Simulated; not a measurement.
**C3H6AlNO: single points with varied inputs**

Aim: run C3H6AlNO under a spread of inputs, and see what each costs and gives.

Program: an electronic-structure code, Gaussian basis. Level of theory: the settings change from run to run. These are calculated values, not measurements.

### Step 1. The molecule

The structure was relaxed beforehand with PBE0-D4 in a triple-zeta def2 set.

SMILES `C=[N][Al]1[CH2]C[O]1`, 12 atoms, charge 0, spin multiplicity 1.

Atoms are counted from 1 here; the program's logs count them from 0.

Bond lengths: C1–N2 1.243 Å, C1–H7 1.102 Å, C1–H8 1.102 Å, N2–Al3 1.739 Å, Al3–C4 1.942 Å, Al3–O6 1.718 Å, C4–C5 1.547 Å, C4–H9 1.090 Å, C4–H10 1.090 Å, C5–O6 1.446 Å, C5–H11 1.095 Å, C5–H12 1.095 Å. Angles: N2–C1–H7 122.6°, N2–C1–H8 122.6°, H7–C1–H8 114.9°, C1–N2–Al3 178.8°, N2–Al3–C4 146.2°, N2–Al3–O6 132.1°, C4–Al3–O6 81.7°, Al3–C4–C5 80.4°, Al3–C4–H9 118.4°, Al3–C4–H10 118.4°, C5–C4–H9 114.1°, C5–C4–H10 114.1°, H9–C4–H10 109.0°, C4–C5–O6 106.5°, C4–C5–H11 111.9°, C4–C5–H12 111.9°, O6–C5–H11 109.0°, O6–C5–H12 109.0° and more.

As a file:

```mol
C3H6AlNO
  3D, bonds by distance, orders not assigned

 12 12  0  0  0  0  0  0  0  0999 V2000
   -2.4457    0.1375    2.0502 C   0  0
   -1.4570    0.1364    1.2968 N   0  0
   -0.0851    0.1028    0.2283 Al  0  0
    0.6659   -0.6187   -1.4104 C   0  0
    1.8457    0.2728   -0.9566 C   0  0
    1.4368    0.8976    0.2818 O   0  0
   -3.2772    0.8511    1.9361 H   0  0
   -2.5566   -0.5735    2.8844 H   0  0
    0.2221   -0.3191   -2.3597 H   0  0
    0.9015   -1.6822   -1.4486 H   0  0
    2.0734    1.0522   -1.6905 H   0  0
    2.7534   -0.3121   -0.7777 H   0  0
  1  2  8  0
  2  3  8  0
  3  4  8  0
  4  5  8  0
  5  6  8  0
  1  7  8  0
  1  8  8  0
  4  9  8  0
  4 10  8  0
  5 11  8  0
  5 12  8  0
  3  6  8  0
M  END
```

### Step 2. PBE0-DH/def2-SVP

This run has the search for lower states set to off.

in.yaml reads:

```yaml
crystal:
  periodic: [false, false, false]
  atoms:
    - {symbol: C, position_ang: [-2.445650, 0.137529, 2.050166]}
    - {symbol: N, position_ang: [-1.457013, 0.136446, 1.296801]}
    - {symbol: Al, position_ang: [-0.085143, 0.102795, 0.228258]}
    - {symbol: C, position_ang: [0.665885, -0.618720, -1.410373]}
    - {symbol: C, position_ang: [1.845695, 0.272833, -0.956575]}
    - {symbol: O, position_ang: [1.436764, 0.897598, 0.281795]}
    - {symbol: H, position_ang: [-3.277220, 0.851130, 1.936066]}
    - {symbol: H, position_ang: [-2.556596, -0.573525, 2.884359]}
    - {symbol: H, position_ang: [0.222110, -0.319116, -2.359687]}
    - {symbol: H, position_ang: [0.901499, -1.682165, -1.448555]}
    - {symbol: H, position_ang: [2.073416, 1.052239, -1.690523]}
    - {symbol: H, position_ang: [2.753352, -0.312142, -0.777731]}
basis:
  gaussian: {orbitals: def2-SVP}
hamiltonian: {xc: {name: PBE0-DH}}
scf: {lower_state_search: off}
```

Command:

```console
> dft run in.yaml --threads 4 --pin off --events-out ev --progress --plain --max-ram 10444MiB
```

Log:

```text
Functional definition: PBE0-DH
  name "PBE0-DH"
  cite "Brémond & Adamo, J. Chem. Phys. 135, 024106 (2011) doi:10.1063/1.3604569"
  cite "Perdew, Burke & Ernzerhof, Phys. Rev. Lett. 77, 3865 (1996) doi:10.1103/PhysRevLett.77.3865"
  parameter a = 1/2
  parameter c = 1/8
  exchange = (1 - a)*pbe_x + a*exact_x
  correlation = (1 - c)*pbe_c + c*(mp2_os + mp2_ss)
these checks for a lower state are left out or cut short: stability, starts, cluster_reference, orbital_swaps, neighbouring_geometries, increment
1178 factors; integrals over basis functions are off by at most 1.3e-3 eV
mean field evaluation 1: about -13312.5111 eV, gradient 5.8e1 eV
mean field evaluation 2: about -13313.0702 eV, gradient 5.8e1 eV
mean field evaluation 4: about -13320.2252 eV, gradient 7.7e0 eV
mean field evaluation 8: about -13320.3783 eV, gradient 4.1e-1 eV
mean field evaluation 16: about -13320.3788 eV, gradient 3.4e-4 eV
mean field -13320.37881393 eV, -489.5148925350 hartree, gradient 2.2e-6 eV, S^2 0.000000; 0 other end points of the search recorded, 0 dependent functions left out
10 core orbitals not correlated: weight in the atoms' cores, before any rotation towards them, 1.000 or more for the frozen orbitals, at most 0.000 for the correlated occupied ones
reference -13320.37883584 eV, -489.5148933402 hartree; 16, 16 occupied and 92, 92 virtual orbitals, 1178 factors
second order -27.30019179 eV of doubles, -0.00000000 eV of singles
Total energy: -13323.79135982 eV, -489.6403012831 hartree
Checks for a lower state left out: stability, starts, cluster_reference, orbital_swaps, neighbouring_geometries, increment
```

Run time: 1.1 s. Hardware: 4 threads of Arm Neoverse V1, shared host.

### Step 3. LC-wPBE/def2-SVPD

in.yaml: that of step 2 with these lines changed.

```diff
@@ -16,4 +16,4 @@
 basis:
-  gaussian: {orbitals: def2-SVP}
-hamiltonian: {xc: {name: PBE0-DH}}
-scf: {lower_state_search: off}
+  gaussian: {orbitals: def2-SVPD}
+hamiltonian: {xc: {name: LC-wPBE}}
+output: {forces: true}
```

Launched as before.

Log (excerpt; [...] marks lines left out):

```text
Functional definition: LC-wPBE
  name "LC-wPBE"
  cite "Vydrov & Scuseria, J. Chem. Phys. 125, 234109 (2006) doi:10.1063/1.2409292"
  cite "Heyd & Scuseria, J. Chem. Phys. 120, 7274 (2004) doi:10.1063/1.1668634"
  cite "Ernzerhof & Perdew, J. Chem. Phys. 109, 3313 (1998) doi:10.1063/1.476928"
  cite "Perdew, Burke & Ernzerhof, Phys. Rev. Lett. 77, 3865 (1996) doi:10.1103/PhysRevLett.77.3865"
  parent pbe
[...]
1480 factors; their error is unknown
709 factors; integrals over basis functions are off by at most 2.0e-5 eV
[...]
mean field -13330.00193170 eV, -489.8685355903 hartree, gradient 4.7e-5 eV, S^2 0.000000; 0 other end points of the search recorded, 0 dependent functions left out
[...]
reference -13330.00193171 eV, -489.8685355906 hartree; 26, 26 occupied and 149, 149 virtual orbitals, 1480 factors
Total energy: -13330.00193171 eV, -489.8685355906 hartree
[...]
Atom 2 at    -0.085143     0.102795     0.228258 Å, force    -0.235700    -0.212868    -0.143847 eV/Å
Atom 3 at     0.665885    -0.618720    -1.410373 Å, force    -0.060598     0.221994     0.377259 eV/Å
Atom 4 at     1.845695     0.272833    -0.956575 Å, force    -0.111574    -0.028513     0.039798 eV/Å
Atom 5 at     1.436764     0.897598     0.281795 Å, force     0.356050     0.103350    -0.110128 eV/Å
Atom 6 at    -3.277220     0.851130     1.936066 Å, force    -0.125208     0.132246    -0.040102 eV/Å
Atom 7 at    -2.556596    -0.573525     2.884359 Å, force     0.006795    -0.129443     0.134032 eV/Å
Atom 8 at     0.222110    -0.319116    -2.359687 Å, force    -0.068296     0.062841    -0.205547 eV/Å
Atom 9 at     0.901499    -1.682165    -1.448555 Å, force     0.069640    -0.213533    -0.020668 eV/Å
Atom 10 at     2.073416     1.052239    -1.690523 Å, force     0.069386     0.143978    -0.104784 eV/Å
Atom 11 at     2.753352    -0.312142    -0.777731 Å, force     0.174748    -0.067594     0.036953 eV/Å
Dipole moment:    -0.541550    -0.248986     0.037837 e Å
```

Wall time 3 s (4 threads of Arm Neoverse V1, shared host).

Largest force 0.442 eV/Å, dipole 2.87 D.

### Step 4. B3LYP/cc-pVTZ

in.yaml: that of step 3 with these lines changed.

```diff
@@ -16,4 +16,3 @@
 basis:
-  gaussian: {orbitals: def2-SVPD}
-hamiltonian: {xc: {name: LC-wPBE}}
-output: {forces: true}
+  gaussian: {orbitals: cc-pVTZ}
+hamiltonian: {xc: {name: B3LYP}}
```

The command is unchanged.

Log (excerpt; [...] marks lines left out):

```text
Functional definition: B3LYP
  name "B3LYP"
  cite "Stephens, Devlin, Chabalowski & Frisch, J. Phys. Chem. 98, 11623 (1994) doi:10.1021/j100096a001"
  cite "Becke, Phys. Rev. A 38, 3098 (1988) doi:10.1103/PhysRevA.38.3098"
  cite "Lee, Yang & Parr, Phys. Rev. B 37, 785 (1988) doi:10.1103/PhysRevB.37.785"
  cite "Vosko, Wilk & Nusair, Can. J. Phys. 58, 1200 (1980) doi:10.1139/p80-159"
[...]
1479 factors; their error is unknown
[...]
mean field -13346.66167604 eV, -490.4807699022 hartree, gradient 3.4e-5 eV, S^2 0.000000; 0 other end points of the search recorded, 0 dependent functions left out
reference -13346.66199709 eV, -490.4807817006 hartree; 26, 26 occupied and 242, 242 virtual orbitals, 1479 factors
Total energy: -13346.66199709 eV, -490.4807817006 hartree
```

Wall time 3 s (4 threads of Arm Neoverse V1, shared host); peak memory 0.53 GiB.

### Step 5. B3LYP5/STO-3G

This run has relativity set to scalar.

in.yaml: that of step 4 with these lines changed.

```diff
@@ -16,3 +16,4 @@
 basis:
-  gaussian: {orbitals: cc-pVTZ}
-hamiltonian: {xc: {name: B3LYP}}
+  gaussian: {orbitals: STO-3G}
+hamiltonian: {xc: {name: B3LYP5}, pseudopotentials: {relativity: scalar}}
+output: {forces: true}
```

The command is unchanged.

Log (excerpt; [...] marks lines left out):

```text
Functional definition: B3LYP5
  name "B3LYP5"
  cite "Stephens, Devlin, Chabalowski & Frisch, J. Phys. Chem. 98, 11623 (1994) doi:10.1021/j100096a001"
  cite "Becke, Phys. Rev. A 38, 3098 (1988) doi:10.1103/PhysRevA.38.3098"
  cite "Lee, Yang & Parr, Phys. Rev. B 37, 785 (1988) doi:10.1103/PhysRevB.37.785"
  cite "Vosko, Wilk & Nusair, Can. J. Phys. 58, 1200 (1980) doi:10.1139/p80-159"
[...]
535 factors; integrals over basis functions are off by at most 4.5e-5 eV
[...]
mean field -13183.16748929 eV, -484.4724693594 hartree, gradient 1.8e-5 eV, S^2 0.000000; 0 other end points of the search recorded, 0 dependent functions left out
[...]
reference -13183.16770385 eV, -484.4724772446 hartree; 26, 26 occupied and 14, 14 virtual orbitals, 535 factors
Total energy: -13183.16770385 eV, -484.4724772446 hartree
Relativity: scalar
[...]
Atom 2 at    -0.085143     0.102795     0.228258 Å, force    -0.306767    -0.436876    -0.413299 eV/Å
Atom 3 at     0.665885    -0.618720    -1.410373 Å, force    -1.487084    -0.143299     0.891969 eV/Å
Atom 4 at     1.845695     0.272833    -0.956575 Å, force     0.656952    -0.154049    -0.720151 eV/Å
Atom 5 at     1.436764     0.897598     0.281795 Å, force    -0.608581     0.870991     1.753401 eV/Å
Atom 6 at    -3.277220     0.851130     1.936066 Å, force    -0.716848     0.363904     0.167603 eV/Å
Atom 7 at    -2.556596    -0.573525     2.884359 Å, force    -0.353139    -0.360935     0.650993 eV/Å
Atom 8 at     0.222110    -0.319116    -2.359687 Å, force    -0.052065     0.120783    -0.318547 eV/Å
Atom 9 at     0.901499    -1.682165    -1.448555 Å, force     0.159140    -0.303568    -0.034204 eV/Å
Atom 10 at     2.073416     1.052239    -1.690523 Å, force     0.359242     0.428633    -0.660730 eV/Å
Atom 11 at     2.753352    -0.312142    -0.777731 Å, force     0.765458    -0.386937    -0.114895 eV/Å
Dipole moment:    -0.287842    -0.150866    -0.006983 e Å
```

It took 0.75 s on 4 threads of Arm Neoverse V1, shared host.

Largest force 3.266 eV/Å, dipole 1.56 D.

### Step 6. B2GP-PLYP/def2-mTZVPP

Options: high accuracy.

in.yaml: that of step 5 with these lines changed.

```diff
@@ -16,4 +16,5 @@
 basis:
-  gaussian: {orbitals: STO-3G}
-hamiltonian: {xc: {name: B3LYP5}, pseudopotentials: {relativity: scalar}}
+  gaussian: {orbitals: def2-mTZVPP}
+hamiltonian: {xc: {name: B2GP-PLYP}}
+accuracy: high
 output: {forces: true}
```

The command is unchanged.

Log (excerpt; [...] marks lines left out):

```text
Functional definition: B2GP-PLYP
  name "B2GP-PLYP"
  cite "Karton, Tarnopolsky, Lamère, Schatz & Martin, J. Phys. Chem. A 112, 12868 (2008) doi:10.1021/jp801805p"
  cite "Becke, Phys. Rev. A 38, 3098 (1988) doi:10.1103/PhysRevA.38.3098"
  cite "Lee, Yang & Parr, Phys. Rev. B 37, 785 (1988) doi:10.1103/PhysRevB.37.785"
[...]
3376 factors; integrals over basis functions are off by at most 4.0e-8 eV
[...]
mean field -13323.43501997 eV, -489.6272060352 hartree, gradient 5.5e-8 eV, S^2 0.000000; 0 other end points of the search recorded, 0 dependent functions left out
10 core orbitals not correlated: weight in the atoms' cores, before any rotation towards them, 1.000 or more for the frozen orbitals, at most 0.000 for the correlated occupied ones
reference -13323.43504239 eV, -489.6272068592 hartree; 16, 16 occupied and 131, 131 virtual orbitals, 3376 factors
[...]
Atom 2 at    -0.085143     0.102795     0.228258 Å, force    -0.190933    -0.058114     0.059191 eV/Å
Atom 3 at     0.665885    -0.618720    -1.410373 Å, force    -0.139295    -0.185583    -0.174389 eV/Å
Atom 4 at     1.845695     0.272833    -0.956575 Å, force     0.526102    -0.098268    -0.539500 eV/Å
Atom 5 at     1.436764     0.897598     0.281795 Å, force     0.075877     0.230995     0.289006 eV/Å
Atom 6 at    -3.277220     0.851130     1.936066 Å, force     0.145995    -0.133006     0.028774 eV/Å
Atom 7 at    -2.556596    -0.573525     2.884359 Å, force     0.010534     0.133262    -0.148164 eV/Å
Atom 8 at     0.222110    -0.319116    -2.359687 Å, force     0.075100    -0.019827     0.089296 eV/Å
Atom 9 at     0.901499    -1.682165    -1.448555 Å, force     0.006360     0.118208    -0.002616 eV/Å
Atom 10 at     2.073416     1.052239    -1.690523 Å, force    -0.041711    -0.077808     0.126963 eV/Å
Atom 11 at     2.753352    -0.312142    -0.777731 Å, force    -0.125287     0.089723     0.015109 eV/Å
Dipole moment:    -0.521607    -0.243213     0.031347 e Å
```

It took 26 s on 4 threads of Arm Neoverse V1, shared host; peak memory 0.86 GiB.

Largest force 0.760 eV/Å, dipole 2.77 D.

### Step 7. r2SCANh/6-31++G**

Set apart from the defaults: a point charge of 2.00 e beside it, D4 dispersion, high accuracy.

in.yaml: that of step 6 with these lines changed.

```diff
@@ -16,5 +16,4 @@
 basis:
-  gaussian: {orbitals: def2-mTZVPP}
-hamiltonian: {xc: {name: B2GP-PLYP}}
+  gaussian: {orbitals: "6-31++G**", point_charges: [{charge: 2.00, position_ang: [5.443, 0.034, 0.684]}]}
+hamiltonian: {xc: {name: r2SCANh}, dispersion: d4}
 accuracy: high
-output: {forces: true}
```

Launched as before.

Log (excerpt; [...] marks lines left out):

```text
Functional definition: r2SCANh
  name "r2SCANh"
  cite "Bursch, Neugebauer, Ehlert & Grimme, J. Chem. Phys. 156, 134105 (2022) doi:10.1063/5.0086040"
  cite "Furness, Kaplan, Ning, Perdew & Sun, J. Phys. Chem. Lett. 11, 8208 (2020) doi:10.1021/acs.jpclett.0c02405"
  cite "Furness, Kaplan, Ning, Perdew & Sun, J. Phys. Chem. Lett. 11, 9248 (2020) doi:10.1021/acs.jpclett.0c03077"
  parent r2scan
[...]
3260 factors; integrals over basis functions are off by at most 7.6e-9 eV
[...]
mean field -13340.15863707 eV, -490.2417876280 hartree, gradient 2.0e-8 eV, S^2 0.000000; 2 other end points of the search recorded, 0 dependent functions left out
reference -13340.15863908 eV, -490.2417877017 hartree; 26, 26 occupied and 128, 128 virtual orbitals, 3260 factors
Total energy: -13340.22130763 eV, -490.2440907285 hartree
```

It took 30 s on 4 threads of Arm Neoverse V1, shared host; peak memory 0.87 GiB.

[end of part 1 of 2]
